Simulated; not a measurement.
# CuSn5: a closer look at a trial structure, part 3 of 4

This session takes a relaxed cell of CuSn5 and sets out to compute bands, density of states and charges, tighten the relaxation, test it by its phonons and see how the gap depends on the level of theory.

DFT PBE, scalar-relativistic, plane waves, PAW. The steps go on from the part before.

## Step 6: Force constants and dispersion

input.yaml

```yaml
crystal:
  lattice:
    - [3.4912590939, 0.0, 0.0]
    - [-1.7456295469, 3.0235190666, 0.0]
    - [0.0, 0.0, 14.4487215072]
  atoms:
    - { symbol: Cu, position: [0.0, 0.0, 0.5] }
    - { symbol: Sn, position: [0.6666666667, 0.3333333333, 0.6278371112] }
    - { symbol: Sn, position: [0.3333333333, 0.6666666667, 0.3721628888] }
    - { symbol: Sn, position: [0.6666666667, 0.3333333333, 0.1880764248] }
    - { symbol: Sn, position: [0.0, 0.0, 0.0] }
    - { symbol: Sn, position: [0.3333333333, 0.6666666667, 0.8119235752] }
basis:
  ecutwfc: 420
kpoints:
  mp_grid: { grid: [12, 12, 4] }
hamiltonian:
  xc: pbe
scf:
  occupations: { method: fermi_dirac, width: 0.15 }
output:
  eigenvalues: true
phonons:
  method: dfpt
  eigenvectors: true
  qmesh: [2, 2, 1]
  temperatures: { t_max: 1000, t_step: 100 }
  qpath:
    path:
      - [[0.0, 0.0, 0.0], [0.5, 0.0, 0.0], [0.33333333, 0.33333333, 0.0], [0.0, 0.0, 0.0], [0.0, 0.0, 0.5], [0.5, 0.0, 0.5], [0.33333333, 0.33333333, 0.5], [0.0, 0.0, 0.5]]
      - [[0.5, 0.0, 0.5], [0.5, 0.0, 0.0]]
      - [[0.33333333, 0.33333333, 0.5], [0.33333333, 0.33333333, 0.0]]
    npoints: 8
```

Launch:

```console
$ dft run input.yaml --threads 1 --pin off --max-ram 2560MiB --backend cpu --events-out ev --progress --plain --runs-dir out
```

Output:

```text
Warning: RAYON_NUM_THREADS=1 ignored (pool sized by the plan → 1); use --threads N
band count auto-derived: 55 (N_el = 89.0; filled up to band 45; 54 by the electrons, moments and atoms)
Engine: dft, aarch64-unknown-linux-gnu
Pseudopotentials: kind: paw
Pseudopotential: Cu, paw, valence charge 19, recommended cutoff 420 eV (normal), Cu.paw
Pseudopotential: Sn, paw, valence charge 14, recommended cutoff 420 eV (normal), Sn.paw
Functional definition: PBE
  parameter kappa = 0.804
  parameter beta = 0.06672455060314922
  exchange = pbe_x(kappa = kappa, mu = beta*pi^2/3)
  correlation = pbe_c(beta = beta)
Crystal: 6 atoms, lattice volume = 152.519 Å³
Basis set: ecut = 420 eV, 2971 PW (Γ), exchange–correlation on 48×48×200 points (8 copies of the dense FFT grid, shifted against one another)
Bands: 55, of which v1, the nominal top of the filled ones, is band 45 counted from 1 (44 counted from 0)
Symmetry: 12 space group operations
k-points: 69 of 576
Non-local potential: Cu, projectors of the file, l = 0: 3, l = 1: 2, l = 2: 3, l = 3: 1
Non-local potential: Sn, projectors of the file, l = 0: 2, l = 1: 2, l = 2: 2, l = 3: 2
PAW form: soft (Blöchl's): semilocal exchange-correlation on the pseudo side does not see the compensation charge
PAW one-centre angular grid: Cu, 590 points (default); XC on 64 Gauss nodes
PAW one-centre angular grid: Sn, 590 points (default); XC on 64 Gauss nodes
Initial density: superposition of atomic densities (neutral atoms: chi_scale 0, normalization atom), corrected by the library's trained network
Initial wavefunctions: pseudopotential atomic-orbital guess
Functional: x = pbe(κ = 0.804, μ = 0.2195149727645171), c = pbe(β = 0.06672455060314922)
SCF iter   1: F=—  HF=-36745.761083 eV  |F-HF|=—  |Δ(HF+E_count)|=         —  Δρ=1.14e-3  dr2=2.18e-2  ethr=1.77e-3  ⟨swp⟩=8.0  Hψ=15859  notcnv=0
preconditioner: auto → Kerker (q_TF=auto, 2.494 Å⁻¹)  [metal: Δε(μ)=0.021 eV  Ē_g=17.954 eV  σ=0.150 eV  W_gap=0.03  n_scr=52 (ndim 8)  ℏωp=27.1 eV  f_vac=0.000  D(μ)=2.99/eV (n_scr^D=8)]
SCF iter   2: F=—  HF=-36745.760962 eV  |F-HF|=—  |Δ(HF+E_count)|=   1.21e-4  Δρ=7.98e-4  dr2=1.32e-2  ethr=2.45e-5  ⟨swp⟩=1.5  Hψ=4552  notcnv=0
SCF iter   3: F=—  HF=-36745.760361 eV  |F-HF|=—  |Δ(HF+E_count)|=   6.01e-4  Δρ=1.00e-3  dr2=1.90e-3  ethr=1.48e-5  ⟨swp⟩=2.0  Hψ=4022  notcnv=0
SCF iter   4: F=—  HF=-36745.760108 eV  |F-HF|=—  |Δ(HF+E_count)|=   2.53e-4  Δρ=2.02e-4  dr2=3.75e-5  ethr=2.14e-6  ⟨swp⟩=2.0  Hψ=4228  notcnv=0
SCF iter   5: F=—  HF=-36745.760124 eV  |F-HF|=—  |Δ(HF+E_count)|=   1.55e-5  Δρ=6.45e-5  dr2=1.44e-5  ethr=4.21e-8  ⟨swp⟩=2.0  Hψ=4778  notcnv=0
SCF iter   6: F=—  HF=-36745.760127 eV  |F-HF|=—  |Δ(HF+E_count)|=   3.43e-6  Δρ=1.83e-5  dr2=1.23e-6  ethr=1.62e-8  ⟨swp⟩=1.0  Hψ=3763  notcnv=0
SCF iter   7: F=—  HF=-36745.760122 eV  |F-HF|=—  |Δ(HF+E_count)|=   5.20e-6  Δρ=1.37e-5  dr2=3.10e-7  ethr=1.39e-9  ⟨swp⟩=2.2  Hψ=6497  notcnv=0
SCF iter   8: F=—  HF=-36745.760122 eV  |F-HF|=—  |Δ(HF+E_count)|=   4.14e-8  Δρ=3.65e-6  dr2=3.73e-8  ethr=3.48e-10  ⟨swp⟩=2.7  Hψ=6107  notcnv=0
SCF iter   9: F=—  HF=-36745.760122 eV  |F-HF|=—  |Δ(HF+E_count)|=   4.59e-9  Δρ=8.33e-7  dr2=7.42e-9  ethr=4.19e-11  ⟨swp⟩=2.0  Hψ=4256  notcnv=0
SCF iter  10: F=—  HF=-36745.760122 eV  |F-HF|=—  |Δ(HF+E_count)|=  8.00e-10  Δρ=2.66e-7  dr2=2.72e-10  ethr=8.34e-12  ⟨swp⟩=2.7  Hψ=6095  notcnv=0
SCF iter  11: F=—  HF=-36745.760122 eV  |F-HF|=—  |Δ(HF+E_count)|=  7.28e-11  Δρ=9.14e-8  dr2=2.77e-11  ethr=1.00e-12  ⟨swp⟩=2.7  Hψ=5452  notcnv=0
SCF iter  12: F=-36745.760122 eV  HF=-36745.760122 eV  |F-HF|=1.46e-11  |Δ(HF+E_count)|=    0.00e0  Δρ=4.28e-8  dr2=5.31e-12  ethr=1.00e-12  ⟨swp⟩=7.7  Hψ=15832  notcnv=0
SCF 1 converged in 12 iterations: F = -36745.760122 eV  dr2 = 5.31e-12
phonons: the bands overlap, so this run is a metal and interpolates without the dipole-dipole term. If the crystal is really an insulator or semiconductor, its LO-TO splitting is missing
NSCF: frozen V_eff on 69 k-points
WARN: eigensolver did not converge (k=0): 1 band(s) unlocked after 20 sweeps at ethr=3.53e-12 eV (storage-precision floor; scheduled 1.00e-12 eV) (lowest unlocked band 54, counted from 0; max residual 3.86e-4 eV among the unlocked bands, 3.86e-4 eV over every band; other slots of this pass that fall short are told together in one closing line; warning suppressed until the next SCF loop or pass starts)
WARN: eigensolver did not converge in 3 slots of this pass, the one above among them; of largest residual over every band (k=2): 1 band(s) unlocked (lowest unlocked band 54, counted from 0; max residual 3.99e-4 eV among the unlocked bands, 3.99e-4 eV over every band); of lowest unlocked band (k=0): band 54
NSCF: frozen V_eff on 164 k-points
DFPT response loops at q = (0, 0, 0) (fractional): preconditioner auto → Kerker (q_TF=auto, 2.494 Å⁻¹) (partly filled bands, converged f_vac=0.000); β = 1.00, the filter's whole step (`scf.mixing.beta` (0.50) is not read by the response loops under this deck's `scf.mixing.preconditioner`; to damp them name `kerker` or `kerker_dos`, under which they read `scf.mixing.beta`, and type it under 1.00, their step now; both keys bind the ground state too); Broyden in place of MSR1
the response loops of the zone centre start from zero, take more passes and end by a threshold: the memory limit or budget leaves too little room for the subspace of the ground state's own states beside the solves, or none could be made (phonons.method)
```

Wall time 25 min (1 thread of Arm Neoverse V2, shared host).

It was stopped at the time limit.

## Step 7: Zone-centre modes

Changes to input.yaml since step 6:

```diff
@@ -25,9 +25 @@
   eigenvectors: true
-  qmesh: [2, 2, 1]
-  temperatures: { t_max: 1000, t_step: 100 }
-  qpath:
-    path:
-      - [[0.0, 0.0, 0.0], [0.5, 0.0, 0.0], [0.33333333, 0.33333333, 0.0], [0.0, 0.0, 0.0], [0.0, 0.0, 0.5], [0.5, 0.0, 0.5], [0.33333333, 0.33333333, 0.5], [0.0, 0.0, 0.5]]
-      - [[0.5, 0.0, 0.5], [0.5, 0.0, 0.0]]
-      - [[0.33333333, 0.33333333, 0.5], [0.33333333, 0.33333333, 0.0]]
-    npoints: 8
```

Launch:

```console
$ dft run input.yaml --threads 1 --pin off --max-ram 2560MiB --backend cpu --events-out ev --progress --plain --runs-dir out
```

Output:

```text
Warning: RAYON_NUM_THREADS=1 ignored (pool sized by the plan → 1); use --threads N
band count auto-derived: 55 (N_el = 89.0; filled up to band 45; 54 by the electrons, moments and atoms)
[... 9 set-up lines as earlier in the session ...]
Crystal: 6 atoms, lattice volume = 152.519 Å³
Basis set: ecut = 420 eV, 2971 PW (Γ), exchange–correlation on 48×48×200 points (8 copies of the dense FFT grid, shifted against one another)
Bands: 55, of which v1, the nominal top of the filled ones, is band 45 counted from 1 (44 counted from 0)
[... 1 set-up line as earlier in the session ...]
k-points: 164 of 576 (irreducible under 2 space group operations, time reversal used)
[... 8 set-up lines as earlier in the session ...]
SCF iter   1: F=—  HF=-36745.761059 eV  |F-HF|=—  |Δ(HF+E_count)|=         —  Δρ=1.14e-3  dr2=2.16e-2  ethr=1.77e-3  ⟨swp⟩=7.8  Hψ=37470  notcnv=0
preconditioner: auto → Kerker (q_TF=auto, 2.494 Å⁻¹)  [metal: Δε(μ)=0.021 eV  Ē_g=17.954 eV  σ=0.150 eV  W_gap=0.03  n_scr=52 (ndim 8)  ℏωp=27.1 eV  f_vac=0.000  D(μ)=2.99/eV (n_scr^D=8)]
SCF iter   2: F=—  HF=-36745.760964 eV  |F-HF|=—  |Δ(HF+E_count)|=   9.53e-5  Δρ=8.00e-4  dr2=1.32e-2  ethr=2.42e-5  ⟨swp⟩=1.5  Hψ=10849  notcnv=0
SCF iter   3: F=—  HF=-36745.760365 eV  |F-HF|=—  |Δ(HF+E_count)|=   5.99e-4  Δρ=1.01e-3  dr2=1.93e-3  ethr=1.49e-5  ⟨swp⟩=2.0  Hψ=9577  notcnv=0
SCF iter   4: F=—  HF=-36745.760109 eV  |F-HF|=—  |Δ(HF+E_count)|=   2.56e-4  Δρ=2.05e-4  dr2=3.91e-5  ethr=2.16e-6  ⟨swp⟩=2.0  Hψ=10063  notcnv=0
SCF iter   5: F=—  HF=-36745.760122 eV  |F-HF|=—  |Δ(HF+E_count)|=   1.29e-5  Δρ=6.51e-5  dr2=1.50e-5  ethr=4.39e-8  ⟨swp⟩=2.0  Hψ=11461  notcnv=0
SCF iter   6: F=—  HF=-36745.760124 eV  |F-HF|=—  |Δ(HF+E_count)|=   2.27e-6  Δρ=1.90e-5  dr2=1.35e-6  ethr=1.68e-8  ⟨swp⟩=1.0  Hψ=8968  notcnv=0
SCF iter   7: F=—  HF=-36745.760122 eV  |F-HF|=—  |Δ(HF+E_count)|=   2.13e-6  Δρ=1.36e-5  dr2=3.20e-7  ethr=1.52e-9  ⟨swp⟩=2.9  Hψ=16493  notcnv=0
SCF iter   8: F=—  HF=-36745.760122 eV  |F-HF|=—  |Δ(HF+E_count)|=   4.26e-8  Δρ=3.38e-6  dr2=3.66e-8  ethr=3.60e-10  ⟨swp⟩=2.5  Hψ=13435  notcnv=0
SCF iter   9: F=—  HF=-36745.760122 eV  |F-HF|=—  |Δ(HF+E_count)|=   4.10e-9  Δρ=8.22e-7  dr2=7.31e-9  ethr=4.12e-11  ⟨swp⟩=2.0  Hψ=10130  notcnv=0
SCF iter  10: F=—  HF=-36745.760122 eV  |F-HF|=—  |Δ(HF+E_count)|=  7.57e-10  Δρ=2.66e-7  dr2=2.60e-10  ethr=8.22e-12  ⟨swp⟩=2.7  Hψ=14391  notcnv=0
SCF iter  11: F=—  HF=-36745.760122 eV  |F-HF|=—  |Δ(HF+E_count)|=  5.82e-11  Δρ=9.10e-8  dr2=2.83e-11  ethr=1.00e-12  ⟨swp⟩=2.8  Hψ=13340  notcnv=0
SCF iter  12: F=-36745.760122 eV  HF=-36745.760122 eV  |F-HF|=1.46e-11  |Δ(HF+E_count)|=  1.46e-11  Δρ=4.31e-8  dr2=5.44e-12  ethr=1.00e-12  ⟨swp⟩=7.4  Hψ=37428  notcnv=0
SCF 1 converged in 12 iterations: F = -36745.760122 eV  dr2 = 5.44e-12
DFPT response loops at Γ: preconditioner auto → Kerker (q_TF=auto, 2.494 Å⁻¹) (partly filled bands, converged f_vac=0.000); β = 1.00, the filter's whole step (`scf.mixing.beta` (0.50) is not read by the response loops under this deck's `scf.mixing.preconditioner`; to damp them name `kerker` or `kerker_dos`, under which they read `scf.mixing.beta`, and type it under 1.00, their step now; both keys bind the ground state too); Broyden in place of MSR1
the response loops of the zone centre start from zero, take more passes and end by a threshold: the memory limit or budget leaves too little room for the subspace of the ground state's own states beside the solves, or none could be made (phonons.method)
```

Run time: 8.4 min. Hardware: 1 thread of Arm Neoverse V2, shared host.

Time ran out before the run ended; nothing from it is used below.

[end of part 3 of 4]
